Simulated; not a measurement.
# Rb3Zn: a listed cell, distorted in several ways

How do energy, forces, pressure and gap of Rb3Zn change under further strains and shifts, swapped elements, distortions that keep the symmetry, other functionals? Each case is one self-consistent run.

Method: DFT PBE, scalar-relativistic, plane waves, PAW.

## Step 1: The system as given

Symmetry: I4/mmm, No. 139, tetragonal system. The conventional cell has a = 6.279 Å, b = 6.279 Å, c = 12.635 Å, α = 90.00°, β = 90.00°, γ = 90.00°. Rb (site symmetry -4m2) is surrounded by 8 Rb at 4.44 to 4.45 Å and 4 Zn at 4.45 Å. Rb (site symmetry 4/mmm) has 4 Zn at 4.44 Å and 8 Rb at 4.45 Å as nearest neighbours. Around Zn (site symmetry 4/mmm) lie 12 Rb at 4.44 to 4.45 Å.

Structure file:

```cif
data_structure
_symmetry_space_group_name_H-M 'I4/mmm'
_symmetry_Int_Tables_number 139
_cell_length_a 6.2794
_cell_length_b 6.2794
_cell_length_c 12.6351
_cell_angle_alpha 90.000
_cell_angle_beta 90.000
_cell_angle_gamma 90.000
_cell_volume 498.21
loop_
_atom_site_label
_atom_site_type_symbol
_atom_site_symmetry_multiplicity
_atom_site_Wyckoff_symbol
_atom_site_fract_x
_atom_site_fract_y
_atom_site_fract_z
_atom_site_occupancy
Rb1 Rb 4 d 0.00000 0.50000 0.25000 1
Rb2 Rb 2 b 0.00000 0.00000 0.50000 1
Zn1 Zn 2 a 0.50000 0.50000 0.50000 1
```

The structure comes from the Materials Project (structure only).

## Step 2: A change within a subgroup

The change: strain xx, yy, zz, yz, xz, xy = -0.3, -0.3, -0.7, -6.0, -6.0, -2.6 %; atoms moved by 0.06 Å root mean square, at most 0.07 Å.

Input file input.yaml:

```yaml
crystal:
  lattice:
    - [-3.5911727022, 2.8330685022, 6.2738808332]
    - [2.8330685022, -3.5911727022, 6.2738808332]
    - [3.4260251134, 3.4260251134, -6.6506433932]
  atoms:
    - { symbol: Rb, position: [0.7590742204, 0.254444807, 0.5118424775] }
    - { symbol: Rb, position: [0.254444807, 0.7590742204, 0.5118424775] }
    - { symbol: Rb, position: [0.4966694811, 0.4966694811, -0.0098503196] }
    - { symbol: Zn, position: [-0.0101885085, -0.0101885085, -0.0138346354] }
basis:
  ecutwfc: 420
kpoints:
  mp_grid: { grid: [8, 8, 10] }
hamiltonian:
  xc: pbe
scf:
  occupations: { method: gaussian, width: 0.1 }
output:
  forces: true
  stress: true
  eigenvalues: true
```

The log of the run (excerpt; [...] marks lines left out):

```text
Warning: RAYON_NUM_THREADS=1 ignored (pool sized by the plan → 1); use --threads N
[...]
Pseudopotentials: kind: paw
Pseudopotential: Rb, paw, valence charge 9, recommended cutoff 420 eV (normal), Rb.paw
Pseudopotential: Zn, paw, valence charge 12, recommended cutoff 420 eV (normal), Zn.paw
Functional definition: PBE
[...]
Crystal: 4 atoms, lattice volume = 243.781 Å³
Basis set: ecut = 420 eV, 4757 PW (Γ), exchange–correlation on 108×108×120 points (8 copies of the dense FFT grid, shifted against one another)
Bands: 24, of which v1, the nominal top of the filled ones, is band 20 counted from 1 (19 counted from 0)
Symmetry: 2 space group operations
Space group: Cm (ITA 8), of the structure as read, at distance tolerance 6.2e-5 Å
k-points: 186 of 640 (time reversal used)
[...]
SCF iter   1: F=—  HF=-13120.309723 eV  |F-HF|=—  |Δ(HF+E_count)|=         —  Δρ=1.02e-3  dr2=3.96e-3  ethr=1.77e-3  ⟨swp⟩=6.4  Hψ=20301  notcnv=0
[...]
SCF iter   9: F=-13120.310804 eV  HF=-13120.310804 eV  |F-HF|=5.85e-9  |Δ(HF+E_count)|=   2.37e-8  Δρ=1.36e-6  dr2=1.17e-8  ethr=2.56e-10  ⟨swp⟩=5.8  Hψ=19362  notcnv=0
[...]
SCF converged after 9 iterations
Free energy (F): -13120.310804 eV
[...]
E sigma→0 (E₀):  -13120.303554 eV
Entropy (-TS):   -0.014500 eV (-3.625 meV/atom)
Fermi energy:    3.206662 eV
[...]
--- Forces (eV/Å), atoms counted from 1 ---
  atom   1  Rb     0.12876196    -0.15407810    -0.01271498
  atom   2  Rb    -0.15407810     0.12876196    -0.01271498
  atom   3  Rb     0.01395297     0.01395297     0.00437815
  atom   4  Zn     0.01136025     0.01136025     0.02104747
[...]
--- Stress (GPa, compression-positive) ---
        0.174261       0.067258       0.322452
        0.067258       0.174261       0.322452
        0.322452       0.322452       0.218904
  P = ⅓ Tr σ = 0.1891 GPa (1.891 kbar)
--- Band table (eV; the first three rows and the last of 186) ---
  k-point 0: bands = ["-25.7410", "-25.6626", "-25.6493", "-9.9895", "-9.8738", "-9.8487", "-9.8170", "-9.7971", "-9.7286", "-9.6879", "-9.6794", "-9.6550", "-3.9227", "-3.9221", "-3.9183", "-3.9126", "-3.9122", "-0.6745", "2.6732", "3.6659", "4.0800", "4.1553", "4.7056", "5.0455"]
[...]
```

Wall time 47 s (1 thread of an x86-64 CPU, shared host); peak memory 1.1 GiB.

## Step 3: A change within a subgroup

Against the listed cell: strain xx, yy, zz, yz, xz, xy = -0.5, +5.7, +5.4, -3.6, +0.0, +0.0 %; atoms moved by 0.03 Å root mean square, at most 0.05 Å.

Input file input.yaml:

```yaml
crystal:
  lattice:
    - [-3.1249628633, 3.0923645073, 6.5472880493]
    - [3.1249628633, -3.5421729993, 6.7708338349]
    - [3.1249628633, 3.5421729993, -6.7708338349]
  atoms:
    - { symbol: Rb, position: [0.7524744685, 0.2494526558, 0.5030218127] }
    - { symbol: Rb, position: [0.2421534862, 0.7500182639, 0.4921352223] }
    - { symbol: Rb, position: [0.5007568347, 0.4995946374, 0.0011621973] }
    - { symbol: Zn, position: [0.0046152105, 0.000934443, 0.0036807676] }
basis:
  ecutwfc: 420
kpoints:
  mp_grid: { grid: [8, 8, 8] }
hamiltonian:
  xc: pbe
scf:
  occupations: { method: gaussian, width: 0.1 }
output:
  forces: true
  stress: true
  eigenvalues: true
```

The log of the run (excerpt; [...] marks lines left out):

```text
Warning: RAYON_NUM_THREADS=1 ignored (pool sized by the plan → 1); use --threads N
[...]
[... 4 set-up lines as earlier in the session ...]
[...]
Crystal: 4 atoms, lattice volume = 275.806 Å³
Basis set: ecut = 420 eV, 5391 PW (Γ), exchange–correlation on 108×120×120 points (8 copies of the dense FFT grid, shifted against one another)
Bands: 24, of which v1, the nominal top of the filled ones, is band 20 counted from 1 (19 counted from 0)
[... 1 set-up line as earlier in the session ...]
Space group: Cm (ITA 8), of the structure as read, at distance tolerance 6.5e-5 Å
k-points: 150 of 512 (time reversal used)
[...]
SCF iter   1: F=—  HF=-13120.352305 eV  |F-HF|=—  |Δ(HF+E_count)|=         —  Δρ=9.67e-4  dr2=5.70e-3  ethr=1.77e-3  ⟨swp⟩=6.4  Hψ=16296  notcnv=0
[...]
SCF iter   9: F=-13120.353892 eV  HF=-13120.353892 eV  |F-HF|=1.32e-9  |Δ(HF+E_count)|=   2.00e-8  Δρ=1.35e-6  dr2=6.55e-9  ethr=2.56e-10  ⟨swp⟩=6.4  Hψ=15829  notcnv=0
[...]
SCF converged after 9 iterations
Free energy (F): -13120.353892 eV
[...]
E sigma→0 (E₀):  -13120.346644 eV
Entropy (-TS):   -0.014498 eV (-3.624 meV/atom)
Fermi energy:    2.585918 eV
[...]
--- Forces (eV/Å), atoms counted from 1 ---
  atom   1  Rb     0.00000000    -0.09020121     0.04714642
  atom   2  Rb     0.00000000     0.09679454    -0.04660368
  atom   3  Rb     0.00000000    -0.00528449     0.00064785
  atom   4  Zn     0.00000000    -0.00130727    -0.00118739
[...]
--- Stress (GPa, compression-positive) ---
       -0.153285       0.000000       0.000000
        0.000000      -0.223362       0.147968
        0.000000       0.147968      -0.230490
  P = ⅓ Tr σ = -0.2024 GPa (-2.024 kbar)
--- Band table (eV; the first three rows and the last of 150) ---
[... band rows left out ...]
[...]
```

It took 43 s on 1 thread of an x86-64 CPU, shared host; peak memory 1.1 GiB.

Sizes of the forces (eV/Å): Rb1 0.10, Rb2 0.11, Rb3 0.01, Zn4 0.00.

## Step 4: A distortion that keeps the symmetry

The change: strain xx, yy, zz, yz, xz, xy = +5.3, +5.3, +2.3, +0.0, +0.0, +0.0 %.

Input file input.yaml:

```yaml
crystal:
  lattice:
    - [-3.3059030827, 3.3059030827, 6.4624592529]
    - [3.3059030827, -3.3059030827, 6.4624592529]
    - [3.3059030827, 3.3059030827, -6.4624592529]
  atoms:
    - { symbol: Rb, position: [0.75, 0.25, 0.5] }
    - { symbol: Rb, position: [0.25, 0.75, 0.5] }
    - { symbol: Rb, position: [0.5, 0.5, 0.0] }
    - { symbol: Zn, position: [0.0, 0.0, 0.0] }
basis:
  ecutwfc: 420
kpoints:
  mp_grid: { grid: [10, 10, 10] }
hamiltonian:
  xc: pbe
scf:
  occupations: { method: gaussian, width: 0.1 }
output:
  forces: true
  stress: true
  eigenvalues: true
```

The log of the run (excerpt; [...] marks lines left out):

```text
Warning: RAYON_NUM_THREADS=1 ignored (pool sized by the plan → 1); use --threads N
[...]
[... 4 set-up lines as earlier in the session ...]
[...]
Crystal: 4 atoms, lattice volume = 282.513 Å³
Basis set: ecut = 420 eV, 5525 PW (Γ), exchange–correlation on 108×108×108 points (8 copies of the dense FFT grid, shifted against one another)
Bands: 24, of which v1, the nominal top of the filled ones, is band 20 counted from 1 (19 counted from 0)
Symmetry: 16 space group operations
Space group: I4/mmm (ITA 139), of the structure as read, at distance tolerance 6.6e-5 Å
k-points: 102 of 1000
[...]
SCF iter   1: F=—  HF=-13120.358943 eV  |F-HF|=—  |Δ(HF+E_count)|=         —  Δρ=1.01e-3  dr2=6.55e-3  ethr=1.77e-3  ⟨swp⟩=6.5  Hψ=11131  notcnv=0
[...]
SCF iter   8: F=-13120.361114 eV  HF=-13120.361114 eV  |F-HF|=2.59e-8  |Δ(HF+E_count)|=   1.78e-7  Δρ=3.88e-6  dr2=8.75e-8  ethr=2.56e-10  ⟨swp⟩=5.6  Hψ=13224  notcnv=0
[...]
SCF converged after 8 iterations
Free energy (F): -13120.361114 eV
[...]
E sigma→0 (E₀):  -13120.354472 eV
Entropy (-TS):   -0.013285 eV (-3.321 meV/atom)
Fermi energy:    2.469960 eV
[...]
--- Forces (eV/Å), atoms counted from 1 ---
  atom   1  Rb     0.00000000     0.00000000    -0.00000000
  atom   2  Rb    -0.00000000     0.00000000     0.00000000
  atom   3  Rb    -0.00000000     0.00000000     0.00000000
  atom   4  Zn    -0.00000000     0.00000000     0.00000000
[...]
--- Stress (GPa, compression-positive) ---
       -0.275810      -0.000000      -0.000000
       -0.000000      -0.275810       0.000000
       -0.000000       0.000000      -0.267983
  P = ⅓ Tr σ = -0.2732 GPa (-2.732 kbar)
--- Band table (eV; the first three rows and the last of 102) ---
[... band rows left out ...]
[...]
```

Run time: 18 s. Hardware: 1 thread of an x86-64 CPU, shared host; peak memory 0.87 GiB.

## Step 5: Substitution of an element, cell strained: Rb → Cs, first probe

What differs from the listed cell: Cs takes all sites of Rb, and lengths are scaled by 1.055 as a first guess of the size; strain xx, yy, zz, yz, xz, xy = +1.0, +1.0, +1.0, +0.0, +0.0, +0.0 %.

Input file input.yaml:

```yaml
crystal:
  lattice:
    - [-3.346993906, 3.346993906, 6.7346663573]
    - [3.346993906, -3.346993906, 6.7346663573]
    - [3.346993906, 3.346993906, -6.7346663573]
  atoms:
    - { symbol: Cs, position: [0.75, 0.25, 0.5] }
    - { symbol: Cs, position: [0.25, 0.75, 0.5] }
    - { symbol: Cs, position: [0.5, 0.5, 0.0] }
    - { symbol: Zn, position: [0.0, 0.0, 0.0] }
basis:
  ecutwfc: 420
kpoints:
  mp_grid: { grid: [4, 4, 4] }
hamiltonian:
  xc: pbe
scf:
  occupations: { method: gaussian, width: 0.1 }
output:
  forces: true
  stress: true
  eigenvalues: true
```

The log of the run (excerpt; [...] marks lines left out):

```text
[...]
SCF converged after 10 iterations
Free energy (F): -20330.523701 eV
[...]
E sigma→0 (E₀):  -20330.511253 eV
Entropy (-TS):   -0.024897 eV (-6.224 meV/atom)
Fermi energy:    3.453514 eV
[...]
--- Forces (eV/Å), atoms counted from 1 ---
  atom   1  Cs     0.00000000     0.00000000     0.00000000
  atom   2  Cs    -0.00000000     0.00000000    -0.00000000
  atom   3  Cs     0.00000000    -0.00000000    -0.00000000
  atom   4  Zn     0.00000000    -0.00000000    -0.00000000
[...]
--- Stress (GPa, compression-positive) ---
        0.133467      -0.000000      -0.000000
       -0.000000       0.133467       0.000000
       -0.000000       0.000000       0.066626
  P = ⅓ Tr σ = 0.1112 GPa (1.112 kbar)
--- Band table (eV; the first three rows and the last of 13) ---
  k-point 0: bands = ["-20.4139", "-20.3668", "-20.3485", "-7.4071", "-7.3165", "-7.3165", "-7.2336", "-7.2336", "-7.1488", "-7.0690", "-7.0534", "-7.0534", "-3.7367", "-3.7349", "-3.7307", "-3.7307", "-3.7284", "-0.2425", "2.7694", "3.5920", "4.0949", "4.0949", "4.4002", "4.6733"]
[...]
```

Run time: 4.2 s. Hardware: 1 thread of an x86-64 CPU, shared host; peak memory 0.62 GiB.

## Step 6: Substitution of an element, cell strained: Rb → Cs

input.yaml, as its differences from that of step 5:

```diff
@@ -13,3 +13,3 @@
 kpoints:
-  mp_grid: { grid: [4, 4, 4] }
+  mp_grid: { grid: [10, 10, 10] }
 hamiltonian:
@@ -22 +22,2 @@
   eigenvalues: true
+  populations: true
```

The log of the run (excerpt; [...] marks lines left out):

```text
Warning: RAYON_NUM_THREADS=1 ignored (pool sized by the plan → 1); use --threads N
[...]
[... 1 set-up line as earlier in the session ...]
Pseudopotential: Cs, paw, valence charge 9, recommended cutoff 420 eV (normal), Cs.paw
[... 2 set-up lines as earlier in the session ...]
[...]
Crystal: 4 atoms, lattice volume = 301.777 Å³
Basis set: ecut = 420 eV, 5879 PW (Γ), exchange–correlation on 120×120×120 points (8 copies of the dense FFT grid, shifted against one another)
Bands: 24, of which v1, the nominal top of the filled ones, is band 20 counted from 1 (19 counted from 0)
[... 1 set-up line as earlier in the session ...]
Space group: I4/mmm (ITA 139), of the structure as read, at distance tolerance 6.7e-5 Å
k-points: 102 of 1000
[...]
SCF iter   1: F=—  HF=-20330.534651 eV  |F-HF|=—  |Δ(HF+E_count)|=         —  Δρ=1.06e-3  dr2=4.75e-3  ethr=1.77e-3  ⟨swp⟩=7.4  Hψ=11618  notcnv=0
[...]
SCF converged after 9 iterations
Free energy (F): -20330.537610 eV
[...]
E sigma→0 (E₀):  -20330.527434 eV
Entropy (-TS):   -0.020352 eV (-5.088 meV/atom)
Fermi energy:    3.475123 eV
[...]
--- Forces (eV/Å), atoms counted from 1 ---
  atom   1  Cs     0.00000000     0.00000000    -0.00000000
  atom   2  Cs    -0.00000000     0.00000000     0.00000000
  atom   3  Cs     0.00000000     0.00000000    -0.00000000
  atom   4  Zn     0.00000000    -0.00000000     0.00000000
[...]
--- Stress (GPa, compression-positive) ---
        0.100580      -0.000000      -0.000000
       -0.000000       0.100580       0.000000
       -0.000000       0.000000       0.068348
  P = ⅓ Tr σ = 0.0898 GPa (0.898 kbar)
--- Band table (eV; the first three rows and the last of 102) ---
[... band rows left out ...]
[...]
--- Löwdin populations: 4 sites ---
  site symbol       q [e]
     0     Cs      8.9261
     1     Cs      8.9261
     2     Cs      8.8696
     3     Zn     11.8631
  spilling = 0.010644 (of n_electrons = 39.000000)
```

It took 32 s on 1 thread of an x86-64 CPU, shared host; peak memory 0.95 GiB.

By site:

```csv
atom,Löwdin electrons
Cs1,8.93
Cs2,8.93
Cs3,8.87
Zn4,11.86
```

The Löwdin counts miss 0.41 of the 39 electrons, which the atomic orbitals do not span, so they are no charges.

## Step 7: Functional and cell changed: PBEsol

Against the listed cell: strain xx, yy, zz, yz, xz, xy = +0.1, +0.1, +0.1, +0.0, +0.0, +0.0 %.

Input file input.yaml:

```yaml
crystal:
  lattice:
    - [-3.1436754038, 3.1436754038, 6.3255582695]
    - [3.1436754038, -3.1436754038, 6.3255582695]
    - [3.1436754038, 3.1436754038, -6.3255582695]
  atoms:
    - { symbol: Rb, position: [0.75, 0.25, 0.5] }
    - { symbol: Rb, position: [0.25, 0.75, 0.5] }
    - { symbol: Rb, position: [0.5, 0.5, 0.0] }
    - { symbol: Zn, position: [0.0, 0.0, 0.0] }
basis:
  ecutwfc: 420
kpoints:
  mp_grid: { grid: [10, 10, 10] }
hamiltonian:
  xc: pbesol
scf:
  occupations: { method: gaussian, width: 0.1 }
output:
  forces: true
  stress: true
  eigenvalues: true
```

The log of the run (excerpt; [...] marks lines left out):

```text
Warning: RAYON_NUM_THREADS=1 ignored (pool sized by the plan → 1); use --threads N
[...]
[... 3 set-up lines as earlier in the session ...]
Functional definition: PBEsol
[...]
Crystal: 4 atoms, lattice volume = 250.054 Å³
Basis set: ecut = 420 eV, 4917 PW (Γ), exchange–correlation on 108×108×108 points (8 copies of the dense FFT grid, shifted against one another)
Bands: 24, of which v1, the nominal top of the filled ones, is band 20 counted from 1 (19 counted from 0)
[... 1 set-up line as earlier in the session ...]
Space group: I4/mmm (ITA 139), of the structure as read, at distance tolerance 6.3e-5 Å
k-points: 102 of 1000
[...]
SCF iter   1: F=—  HF=-12930.893380 eV  |F-HF|=—  |Δ(HF+E_count)|=         —  Δρ=1.22e-3  dr2=5.14e-3  ethr=1.77e-3  ⟨swp⟩=6.2  Hψ=11069  notcnv=0
[...]
SCF iter   8: F=-12930.893597 eV  HF=-12930.893597 eV  |F-HF|=4.40e-8  |Δ(HF+E_count)|=   3.40e-7  Δρ=3.67e-6  dr2=8.19e-8  ethr=2.56e-10  ⟨swp⟩=5.3  Hψ=13135  notcnv=0
[...]
SCF converged after 8 iterations
Free energy (F): -12930.893597 eV
[...]
E sigma→0 (E₀):  -12930.887129 eV
Entropy (-TS):   -0.012936 eV (-3.234 meV/atom)
Fermi energy:    2.959384 eV
[...]
--- Forces (eV/Å), atoms counted from 1 ---
  atom   1  Rb     0.00000000    -0.00000000    -0.00000000
  atom   2  Rb    -0.00000000    -0.00000000     0.00000000
  atom   3  Rb    -0.00000000    -0.00000000     0.00000000
  atom   4  Zn     0.00000000    -0.00000000    -0.00000000
[...]
--- Stress (GPa, compression-positive) ---
       -0.272337      -0.000000      -0.000000
       -0.000000      -0.272337       0.000000
       -0.000000       0.000000      -0.348362
  P = ⅓ Tr σ = -0.2977 GPa (-2.977 kbar)
--- Band table (eV; the first three rows and the last of 102) ---
[... band rows left out ...]
[...]
```

Wall time 16 s (1 thread of an x86-64 CPU, shared host); peak memory 0.79 GiB.

## Step 8: Summary of results

| step | case | energy (meV/atom) | pressure (GPa) | largest force (eV/Å) | gap on the mesh (eV) |
| --- | --- | --- | --- | --- | --- |
| 2 | a change within a subgroup | +0.0 | 0.2 | 0.20 | 0.00 |
| 3 | a change within a subgroup | -10.8* | -0.2 | 0.11 | 0.00 |
| 4 | a distortion that keeps the symmetry | -12.7* | -0.3 | 0.00 | 0.00 |
| 6 | substitution of an element, cell strained: Rb → Cs | n/a | 0.1 | 0.00 | 0.00 |
| 7 | functional and cell changed: PBEsol | n/a | -0.3 | 0.00 | 0.00 |

Energies are counted from step 2, with the smearing taken to zero; a star marks another k mesh, which can shift energies by itself, so starred rows don't rank against the others. Other atoms or functionals have another zero of energy (n/a). A gap of 0.00 means none on the mesh at this level.

**Reading.** Among the distorted cells of the listed formula and level the largest force, 0.20 eV/Å, comes in step 2, shared by 2 atoms. The distorted cells of the listed formula and level show no gap on the mesh.
